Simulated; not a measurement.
# AlAsH (doublet): wB97M-V, B2PLYP, RPA-PBE over vertical spin and charge gaps and displaced geometries, cc-pVDZ

How well do these functionals follow the top wave-function level for AlAsH (doublet) over vertical spin and charge gaps and displaced geometries?

The runs use an electronic-structure code, Gaussian basis; cc-pVDZ, all electrons in the functionals, frozen cores in the correlation of double hybrids and RPA.

To be run: wB97M-V, B2PLYP, RPA-PBE, at charge 0, doublet; charge 0, quartet; charge 1, singlet; charge 1, triplet; displaced geometry v1; displaced geometry v2 (not every functional at every point).

25 further runs of the same task are left out: 4 for a known fault of the program, 12 that didn't finish, 9 set aside as unsound or not needed. Runs told in other sessions of the task aren't counted.

## Step 1: What is computed

The geometry is a PBE0/def2-TZVP stationary point (not a proven minimum). No spin-orbit coupling is included. The filled d shell of As may be among the frozen orbitals whatever the setting's name suggests.

3 atoms, charge 0, spin multiplicity 2.

Atoms are counted from 1 here; the program's logs count them from 0.

Bond lengths: Al1–As2 2.238 Å, Al1–H3 1.583 Å. Angles: As2–Al1–H3 180.0°.

No dispersion term is added; wB97M-V holds VV10 nonlocal correlation.

The geometry shown and the zero of energy belong to the point charge 0, doublet. The yardstick, UCCSDT(Q), and other wave-function levels (R restricted, U unrestricted, valence and pair active spaces) come from earlier runs.

## Step 2: wB97M-V, charge 0, doublet

File in.yaml:

```yaml
crystal:
  periodic: [false, false, false]
  atoms:
    - {symbol: Al, position_ang: [0.000000, 0.000000, -0.218333]}
    - {symbol: As, position_ang: [0.000000, 0.000000, 2.020067]}
    - {symbol: H, position_ang: [0.000000, 0.000000, -1.801733]}
basis:
  gaussian: {orbitals: cc-pVDZ}
magnetization: {spin_polarized: true, initial_magnetization: 1}
hamiltonian: {xc: {name: wB97M-V}}
output: {forces: true, orbitals: {seedname: orbitals}}
```

Started as:

```console
$ dft run in.yaml --threads 1 --pin off --events-out ev --progress --plain --max-ram 2393MiB
```

Log, shortened:

```text
Functional definition: wB97M-V
  name "wB97M-V"
  cite "Mardirossian & Head-Gordon, J. Chem. Phys. 144, 214110 (2016) doi:10.1063/1.4952647"
  cite "Becke, J. Chem. Phys. 107, 8554 (1997) doi:10.1063/1.475007"
  cite "Vydrov & Van Voorhis, J. Chem. Phys. 133, 244103 (2010) doi:10.1063/1.3521275"
  # Of w^i u^j: cxij and so on, Table III.
[...]
  gx(w, u) = 1 - cx + cx01*u + cx10*w
  gss(w, u) = css00 + css04*u^4 + css10*w + css20*w^2 + css43*w^4*u^3
  gos(w, u) = cos00 + cos10*w + (cos20 + cos21*u)*w^2 + (cos60 + cos61*u)*w^6
[...]
      + integral(e_c_pw_mod_opposite_spin*gos(b97_w_opposite, b97_u_opposite)) + vv10(b, c)
553 factors; integrals over basis functions are off by at most 1.0e-3 eV
165 factors; integrals over basis functions are off by at most 8.7e-6 eV
[...]
mean field -67448.38759490 eV, -2478.6825259535 hartree, gradient 5.4e-5 eV, S^2 0.753489; 0 other end points of the search recorded, 0 dependent functions left out
[...]
reference -67448.38763111 eV, -2478.6825272840 hartree; 24, 23 occupied and 26, 27 virtual orbitals, 553 factors
Total energy: -67448.38763111 eV, -2478.6825272840 hartree
Atom 0 at     0.000000     0.000000    -0.218333 Å, force     0.000000     0.000000    -0.013990 eV/Å
Atom 1 at     0.000000     0.000000     2.020067 Å, force    -0.000000    -0.000000    -0.036260 eV/Å
Atom 2 at     0.000000     0.000000    -1.801733 Å, force    -0.000000    -0.000000     0.050250 eV/Å
Dipole moment:     0.000000    -0.000000    -0.543944 e Å
```

Run time: 19 s. Hardware: 1 thread of Arm Neoverse V1, shared host.

From the report: ⟨S²⟩ of the determinant 0.753 (pure doublet: 0.75).

## Step 3: wB97M-V, charge 0, quartet

in.yaml: that of step 2 with these lines changed.

```diff
@@ -8,3 +8,3 @@
   gaussian: {orbitals: cc-pVDZ}
-magnetization: {spin_polarized: true, initial_magnetization: 1}
+magnetization: {spin_polarized: true, initial_magnetization: 3}
 hamiltonian: {xc: {name: wB97M-V}}
```

Launched as before.

Log, shortened:

```text
Functional definition: wB97M-V
  name "wB97M-V"
  cite "Mardirossian & Head-Gordon, J. Chem. Phys. 144, 214110 (2016) doi:10.1063/1.4952647"
  cite "Becke, J. Chem. Phys. 107, 8554 (1997) doi:10.1063/1.475007"
  cite "Vydrov & Van Voorhis, J. Chem. Phys. 133, 244103 (2010) doi:10.1063/1.3521275"
  # Of w^i u^j: cxij and so on, Table III.
[...]
  gx(w, u) = 1 - cx + cx01*u + cx10*w
  gss(w, u) = css00 + css04*u^4 + css10*w + css20*w^2 + css43*w^4*u^3
  gos(w, u) = cos00 + cos10*w + (cos20 + cos21*u)*w^2 + (cos60 + cos61*u)*w^6
[...]
      + integral(e_c_pw_mod_opposite_spin*gos(b97_w_opposite, b97_u_opposite)) + vv10(b, c)
553 factors; integrals over basis functions are off by at most 1.0e-3 eV
165 factors; integrals over basis functions are off by at most 8.7e-6 eV
[...]
mean field -67445.97411825 eV, -2478.5938323225 hartree, gradient 1.1e-5 eV, S^2 3.755345; 4 other end points of the search recorded, 0 dependent functions left out
[...]
reference -67445.97415256 eV, -2478.5938335832 hartree; 25, 22 occupied and 25, 28 virtual orbitals, 553 factors
Total energy: -67445.97415256 eV, -2478.5938335832 hartree
Atom 0 at     0.000000     0.000000    -0.218333 Å, force    -0.000000     0.000000    -3.341686 eV/Å
Atom 1 at     0.000000     0.000000     2.020067 Å, force     0.000000    -0.000000     3.041366 eV/Å
Atom 2 at     0.000000     0.000000    -1.801733 Å, force    -0.000000    -0.000000     0.300320 eV/Å
Dipole moment:    -0.000000    -0.000000     0.183135 e Å
```

Run time: 36 s. Hardware: 1 thread of Arm Neoverse V1, shared host.

From the report: ⟨S²⟩ of the determinant 3.755 (pure quartet: 3.75).

From charge 0, doublet: +55.7 kcal/mol.

## Step 4: wB97M-V, charge 1, singlet

in.yaml: that of step 3 with these lines changed.

```diff
@@ -8,3 +8,4 @@
   gaussian: {orbitals: cc-pVDZ}
-magnetization: {spin_polarized: true, initial_magnetization: 3}
+total_charge: 1
+magnetization: {spin_polarized: true, initial_magnetization: 0}
 hamiltonian: {xc: {name: wB97M-V}}
```

Same command.

Log, shortened:

```text
Functional definition: wB97M-V
  name "wB97M-V"
  cite "Mardirossian & Head-Gordon, J. Chem. Phys. 144, 214110 (2016) doi:10.1063/1.4952647"
  cite "Becke, J. Chem. Phys. 107, 8554 (1997) doi:10.1063/1.475007"
  cite "Vydrov & Van Voorhis, J. Chem. Phys. 133, 244103 (2010) doi:10.1063/1.3521275"
  # Of w^i u^j: cxij and so on, Table III.
[...]
  gx(w, u) = 1 - cx + cx01*u + cx10*w
  gss(w, u) = css00 + css04*u^4 + css10*w + css20*w^2 + css43*w^4*u^3
  gos(w, u) = cos00 + cos10*w + (cos20 + cos21*u)*w^2 + (cos60 + cos61*u)*w^6
[...]
      + integral(e_c_pw_mod_opposite_spin*gos(b97_w_opposite, b97_u_opposite)) + vv10(b, c)
553 factors; integrals over basis functions are off by at most 1.0e-3 eV
165 factors; integrals over basis functions are off by at most 8.7e-6 eV
[...]
mean field -67440.56729301 eV, -2478.3951351598 hartree, gradient 4.9e-5 eV, S^2 1.003744; 5 other end points of the search recorded, 0 dependent functions left out
[...]
reference -67440.56733113 eV, -2478.3951365606 hartree; 23, 23 occupied and 27, 27 virtual orbitals, 553 factors
Total energy: -67440.56733113 eV, -2478.3951365606 hartree
Atom 0 at     0.000000     0.000000    -0.218333 Å, force     0.000000     0.000000    -2.446072 eV/Å
Atom 1 at     0.000000     0.000000     2.020067 Å, force    -0.000000    -0.000000     2.083168 eV/Å
Atom 2 at     0.000000     0.000000    -1.801733 Å, force    -0.000000    -0.000000     0.362904 eV/Å
Dipole moment:     0.000000    -0.000000    -0.904803 e Å
```

Wall time 41 s (1 thread of Arm Neoverse V1, shared host).

From the report: ⟨S²⟩ of the determinant 1.004 (pure singlet: 0.00). The determinant of wB97M-V (⟨S²⟩ 1.00) is far from a pure spin state, so its energy mixes those of several spin states; that is harmless only where they are near-degenerate.

From charge 0, doublet: +180.3 kcal/mol.

## Step 5: wB97M-V, charge 1, triplet

in.yaml: that of step 4 with these lines changed.

```diff
@@ -9,4 +9,4 @@
 total_charge: 1
-magnetization: {spin_polarized: true, initial_magnetization: 0}
+magnetization: {spin_polarized: true, initial_magnetization: 2}
 hamiltonian: {xc: {name: wB97M-V}}
-output: {forces: true, orbitals: {seedname: orbitals}}
+output: {orbitals: {seedname: orbitals}}
```

Launched as before.

Log, shortened:

```text
Functional definition: wB97M-V
  name "wB97M-V"
  cite "Mardirossian & Head-Gordon, J. Chem. Phys. 144, 214110 (2016) doi:10.1063/1.4952647"
  cite "Becke, J. Chem. Phys. 107, 8554 (1997) doi:10.1063/1.475007"
  cite "Vydrov & Van Voorhis, J. Chem. Phys. 133, 244103 (2010) doi:10.1063/1.3521275"
  # Of w^i u^j: cxij and so on, Table III.
[...]
  gx(w, u) = 1 - cx + cx01*u + cx10*w
  gss(w, u) = css00 + css04*u^4 + css10*w + css20*w^2 + css43*w^4*u^3
  gos(w, u) = cos00 + cos10*w + (cos20 + cos21*u)*w^2 + (cos60 + cos61*u)*w^6
[...]
      + integral(e_c_pw_mod_opposite_spin*gos(b97_w_opposite, b97_u_opposite)) + vv10(b, c)
553 factors; integrals over basis functions are off by at most 1.0e-3 eV
165 factors; integrals over basis functions are off by at most 8.7e-6 eV
[...]
mean field -67440.88944034 eV, -2478.4069738557 hartree, gradient 2.4e-5 eV, S^2 2.003340; 0 other end points of the search recorded, 0 dependent functions left out
reference -67440.88947818 eV, -2478.4069752464 hartree; 24, 22 occupied and 26, 28 virtual orbitals, 553 factors
Total energy: -67440.88947818 eV, -2478.4069752464 hartree
```

Run time: 11 s. Hardware: 1 thread of Arm Neoverse V1, shared host.

From the report: ⟨S²⟩ of the determinant 2.003 (pure triplet: 2.00).

From charge 0, doublet: +172.9 kcal/mol.

## Step 6: B2PLYP, charge 0, doublet

File in.yaml:

```yaml
crystal:
  periodic: [false, false, false]
  atoms:
    - {symbol: Al, position_ang: [0.000000, 0.000000, -0.218333]}
    - {symbol: As, position_ang: [0.000000, 0.000000, 2.020067]}
    - {symbol: H, position_ang: [0.000000, 0.000000, -1.801733]}
basis:
  gaussian: {orbitals: cc-pVDZ}
magnetization: {spin_polarized: true, initial_magnetization: 1}
hamiltonian: {xc: {name: B2PLYP}}
correlation: {electrons: outside_noble_gas}
```

The command is unchanged.

Log, shortened:

```text
Functional definition: B2PLYP
  name "B2PLYP"
  cite "Grimme, J. Chem. Phys. 124, 034108 (2006) doi:10.1063/1.2148954"
  cite "Becke, Phys. Rev. A 38, 3098 (1988) doi:10.1103/PhysRevA.38.3098"
  cite "Lee, Yang & Parr, Phys. Rev. B 37, 785 (1988) doi:10.1103/PhysRevB.37.785"
[...]
553 factors; integrals over basis functions are off by at most 1.0e-3 eV
[...]
mean field -67436.22033491 eV, -2478.2353873961 hartree, gradient 5.8e-6 eV, S^2 0.759038; 3 other end points of the search recorded, 0 dependent functions left out
19 core orbitals not correlated: weight in the atoms' cores, before any rotation towards them, 1.000 or more for the frozen orbitals, at most 0.000 for the correlated occupied ones
reference -67436.22046004 eV, -2478.2353919946 hartree; 5, 4 occupied and 26, 27 virtual orbitals, 553 factors
second order -4.96604446 eV of doubles, -0.00000000 eV of singles
Total energy: -67437.56129205 eV, -2478.2846666619 hartree
```

Wall time 4.2 s (1 thread of Arm Neoverse V1, shared host).

From the report: ⟨S²⟩ of the determinant 0.759 (pure doublet: 0.75).

## Step 7: B2PLYP, charge 0, quartet

in.yaml: that of step 6 with these lines changed.

```diff
@@ -8,3 +8,3 @@
   gaussian: {orbitals: cc-pVDZ}
-magnetization: {spin_polarized: true, initial_magnetization: 1}
+magnetization: {spin_polarized: true, initial_magnetization: 3}
 hamiltonian: {xc: {name: B2PLYP}}
```

The command is unchanged.

Log, shortened:

```text
Functional definition: B2PLYP
  name "B2PLYP"
  cite "Grimme, J. Chem. Phys. 124, 034108 (2006) doi:10.1063/1.2148954"
  cite "Becke, Phys. Rev. A 38, 3098 (1988) doi:10.1103/PhysRevA.38.3098"
  cite "Lee, Yang & Parr, Phys. Rev. B 37, 785 (1988) doi:10.1103/PhysRevB.37.785"
[...]
553 factors; integrals over basis functions are off by at most 1.0e-3 eV
[...]
mean field -67434.06122868 eV, -2478.1560417055 hartree, gradient 2.9e-6 eV, S^2 3.765213; 5 other end points of the search recorded, 0 dependent functions left out
19 core orbitals not correlated: weight in the atoms' cores, before any rotation towards them, 1.000 or more for the frozen orbitals, at most 0.000 for the correlated occupied ones
reference -67434.06134929 eV, -2478.1560461379 hartree; 6, 3 occupied and 25, 28 virtual orbitals, 553 factors
second order -3.94381067 eV of doubles, -0.00000000 eV of singles
Total energy: -67435.12617817 eV, -2478.1951778775 hartree
```

Wall time 7 s (1 thread of Arm Neoverse V1, shared host).

From the report: ⟨S²⟩ of the determinant 3.765 (pure quartet: 3.75).

From charge 0, doublet: +56.2 kcal/mol.

## Step 8: B2PLYP, charge 1, singlet

in.yaml: that of step 7 with these lines changed.

```diff
@@ -8,3 +8,4 @@
   gaussian: {orbitals: cc-pVDZ}
-magnetization: {spin_polarized: true, initial_magnetization: 3}
+total_charge: 1
+magnetization: {spin_polarized: true, initial_magnetization: 0}
 hamiltonian: {xc: {name: B2PLYP}}
```

Same command.

Log, shortened:

```text
Functional definition: B2PLYP
  name "B2PLYP"
  cite "Grimme, J. Chem. Phys. 124, 034108 (2006) doi:10.1063/1.2148954"
  cite "Becke, Phys. Rev. A 38, 3098 (1988) doi:10.1103/PhysRevA.38.3098"
  cite "Lee, Yang & Parr, Phys. Rev. B 37, 785 (1988) doi:10.1103/PhysRevB.37.785"
[...]
553 factors; integrals over basis functions are off by at most 1.0e-3 eV
[...]
mean field -67428.72057423 eV, -2477.9597762746 hartree, gradient 2.7e-6 eV, S^2 1.007750; 6 other end points of the search recorded, 0 dependent functions left out
19 core orbitals not correlated: weight in the atoms' cores, before any rotation towards them, 1.000 or more for the frozen orbitals, at most 0.000 for the correlated occupied ones
reference -67428.72070160 eV, -2477.9597809554 hartree; 4, 4 occupied and 27, 27 virtual orbitals, 553 factors
second order -3.68112272 eV of doubles, -0.00000000 eV of singles
Total energy: -67429.71460474 eV, -2477.9963062220 hartree
```

It took 8.5 s on 1 thread of Arm Neoverse V1, shared host.

From the report: ⟨S²⟩ of the determinant 1.008 (pure singlet: 0.00). The determinant of B2PLYP (⟨S²⟩ 1.01) is far from a pure spin state, so its energy mixes those of several spin states; that is harmless only where they are near-degenerate.

From charge 0, doublet: +180.9 kcal/mol.

## Step 9: B2PLYP, charge 1, triplet

in.yaml: that of step 8 with these lines changed.

```diff
@@ -9,3 +9,3 @@
 total_charge: 1
-magnetization: {spin_polarized: true, initial_magnetization: 0}
+magnetization: {spin_polarized: true, initial_magnetization: 2}
 hamiltonian: {xc: {name: B2PLYP}}
```

Same command.

Log, shortened:

```text
Functional definition: B2PLYP
  name "B2PLYP"
  cite "Grimme, J. Chem. Phys. 124, 034108 (2006) doi:10.1063/1.2148954"
  cite "Becke, Phys. Rev. A 38, 3098 (1988) doi:10.1103/PhysRevA.38.3098"
  cite "Lee, Yang & Parr, Phys. Rev. B 37, 785 (1988) doi:10.1103/PhysRevB.37.785"
[...]
553 factors; integrals over basis functions are off by at most 1.0e-3 eV
[...]
mean field -67429.02585037 eV, -2477.9709949658 hartree, gradient 1.8e-6 eV, S^2 2.004741; 0 other end points of the search recorded, 0 dependent functions left out
19 core orbitals not correlated: weight in the atoms' cores, before any rotation towards them, 1.000 or more for the frozen orbitals, at most 0.000 for the correlated occupied ones
reference -67429.02597867 eV, -2477.9709996808 hartree; 5, 3 occupied and 26, 28 virtual orbitals, 553 factors
second order -3.70618819 eV of doubles, -0.00000000 eV of singles
Total energy: -67430.02664948 eV, -2478.0077736548 hartree
```

Run time: 2.4 s. Hardware: 1 thread of Arm Neoverse V1, shared host.

From the report: ⟨S²⟩ of the determinant 2.005 (pure triplet: 2.00).

From charge 0, doublet: +173.8 kcal/mol.

## Step 10: B2PLYP, displaced geometry v1

File in.yaml:

```yaml
crystal:
  periodic: [false, false, false]
  atoms:
    - {symbol: Al, position_ang: [-0.015433, -0.009008, -0.196694]}
    - {symbol: As, position_ang: [-0.016266, -0.025151, 2.030553]}
    - {symbol: H, position_ang: [0.031698, 0.034159, -1.833860]}
basis:
  gaussian: {orbitals: cc-pVDZ}
magnetization: {spin_polarized: true, initial_magnetization: 1}
hamiltonian: {xc: {name: B2PLYP}}
correlation: {electrons: outside_noble_gas}
```

Same command.

Log, shortened:

```text
Functional definition: B2PLYP
  name "B2PLYP"
  cite "Grimme, J. Chem. Phys. 124, 034108 (2006) doi:10.1063/1.2148954"
  cite "Becke, Phys. Rev. A 38, 3098 (1988) doi:10.1103/PhysRevA.38.3098"
  cite "Lee, Yang & Parr, Phys. Rev. B 37, 785 (1988) doi:10.1103/PhysRevB.37.785"
[...]
553 factors; integrals over basis functions are off by at most 9.3e-4 eV
[...]
mean field -67436.19498384 eV, -2478.2344557616 hartree, gradient 1.0e-10 eV, S^2 0.758596; 5 other end points of the search recorded, 0 dependent functions left out
19 core orbitals not correlated: weight in the atoms' cores, before any rotation towards them, 1.000 or more for the frozen orbitals, at most 0.000 for the correlated occupied ones
reference -67436.19510898 eV, -2478.2344603601 hartree; 5, 4 occupied and 26, 27 virtual orbitals, 553 factors
second order -4.96942859 eV of doubles, -0.00000000 eV of singles
Total energy: -67437.53685470 eV, -2478.2837686059 hartree
```

Wall time 60 s (1 thread of Arm Neoverse V1, shared host).

From the report: ⟨S²⟩ of the determinant 0.759 (pure doublet: 0.75).

From charge 0, doublet: +0.6 kcal/mol.

## Step 11: B2PLYP, displaced geometry v2

File in.yaml:

```yaml
crystal:
  periodic: [false, false, false]
  atoms:
    - {symbol: Al, position_ang: [0.084376, 0.005225, -0.223336]}
    - {symbol: As, position_ang: [-0.080498, 0.013599, 2.026658]}
    - {symbol: H, position_ang: [-0.003878, -0.018825, -1.803322]}
basis:
  gaussian: {orbitals: cc-pVDZ}
magnetization: {spin_polarized: true, initial_magnetization: 1}
hamiltonian: {xc: {name: B2PLYP}}
correlation: {electrons: outside_noble_gas}
```

Same command.

Log, shortened:

```text
Functional definition: B2PLYP
  name "B2PLYP"
  cite "Grimme, J. Chem. Phys. 124, 034108 (2006) doi:10.1063/1.2148954"
  cite "Becke, Phys. Rev. A 38, 3098 (1988) doi:10.1103/PhysRevA.38.3098"
  cite "Lee, Yang & Parr, Phys. Rev. B 37, 785 (1988) doi:10.1103/PhysRevB.37.785"
[...]
553 factors; integrals over basis functions are off by at most 1.0e-3 eV
[...]
mean field -67436.21102854 eV, -2478.2350453934 hartree, gradient 4.6e-10 eV, S^2 0.761031; 6 other end points of the search recorded, 0 dependent functions left out
19 core orbitals not correlated: weight in the atoms' cores, before any rotation towards them, 1.000 or more for the frozen orbitals, at most 0.000 for the correlated occupied ones
reference -67436.21115338 eV, -2478.2350499810 hartree; 5, 4 occupied and 26, 27 virtual orbitals, 553 factors
second order -4.98342123 eV of doubles, -0.00000000 eV of singles
Total energy: -67437.55667711 eV, -2478.2844970662 hartree
```

Run time: 38 s. Hardware: 1 thread of Arm Neoverse V1, shared host.

From the report: ⟨S²⟩ of the determinant 0.761 (pure doublet: 0.75).

From charge 0, doublet: +0.1 kcal/mol.

## Step 12: RPA-PBE, charge 0, doublet

File in.yaml:

```yaml
crystal:
  periodic: [false, false, false]
  atoms:
    - {symbol: Al, position_ang: [0.000000, 0.000000, -0.218333]}
    - {symbol: As, position_ang: [0.000000, 0.000000, 2.020067]}
    - {symbol: H, position_ang: [0.000000, 0.000000, -1.801733]}
basis:
  gaussian: {orbitals: cc-pVDZ}
magnetization: {spin_polarized: true, initial_magnetization: 1}
hamiltonian: {xc: {name: PBE}}
correlation: {method: rpa, electrons: outside_noble_gas}
```

Launched as before.

Log, shortened:

```text
Functional definition: PBE
  name "PBE"
  cite "Perdew, Burke & Ernzerhof, Phys. Rev. Lett. 77, 3865 (1996) doi:10.1103/PhysRevLett.77.3865"
  parent pbe
[...]
553 factors; integrals over basis functions are off by at most 1.0e-3 eV
[...]
mean field -67439.38174448 eV, -2478.3515670549 hartree, gradient 8.2e-7 eV, S^2 0.754235; 2 other end points of the search recorded, 0 dependent functions left out
19 core orbitals not correlated: weight in the atoms' cores, before any rotation towards them, 1.000 or more for the frozen orbitals, at most 0.000 for the correlated occupied ones
reference -67392.04262850 eV, -2476.6118866301 hartree; 5, 4 occupied and 26, 27 virtual orbitals, 553 factors
Total energy: -67399.61845840 eV, -2476.8902932439 hartree
```

Wall time 3.6 s (1 thread of Arm Neoverse V1, shared host).

From the report: ⟨S²⟩ of the determinant 0.754 (pure doublet: 0.75).

## Step 13: RPA-PBE, charge 0, quartet

in.yaml: that of step 12 with these lines changed.

```diff
@@ -8,3 +8,3 @@
   gaussian: {orbitals: cc-pVDZ}
-magnetization: {spin_polarized: true, initial_magnetization: 1}
+magnetization: {spin_polarized: true, initial_magnetization: 3}
 hamiltonian: {xc: {name: PBE}}
```

Same command.

Log, shortened:

```text
Functional definition: PBE
  name "PBE"
  cite "Perdew, Burke & Ernzerhof, Phys. Rev. Lett. 77, 3865 (1996) doi:10.1103/PhysRevLett.77.3865"
  parent pbe
[...]
553 factors; integrals over basis functions are off by at most 1.0e-3 eV
[...]
mean field -67437.02631227 eV, -2478.2650065176 hartree, gradient 2.9e-6 eV, S^2 3.758178; 14 other end points of the search recorded, 0 dependent functions left out
19 core orbitals not correlated: weight in the atoms' cores, before any rotation towards them, 1.000 or more for the frozen orbitals, at most 0.000 for the correlated occupied ones
reference -67390.53162421 eV, -2476.5563582468 hartree; 6, 3 occupied and 25, 28 virtual orbitals, 553 factors
Total energy: -67397.27556550 eV, -2476.8041935181 hartree
```

Wall time 18 s (1 thread of Arm Neoverse V1, shared host).

From the report: ⟨S²⟩ of the determinant 3.758 (pure quartet: 3.75).

From charge 0, doublet: +54.0 kcal/mol.

(Continued in part 2 of 2.)
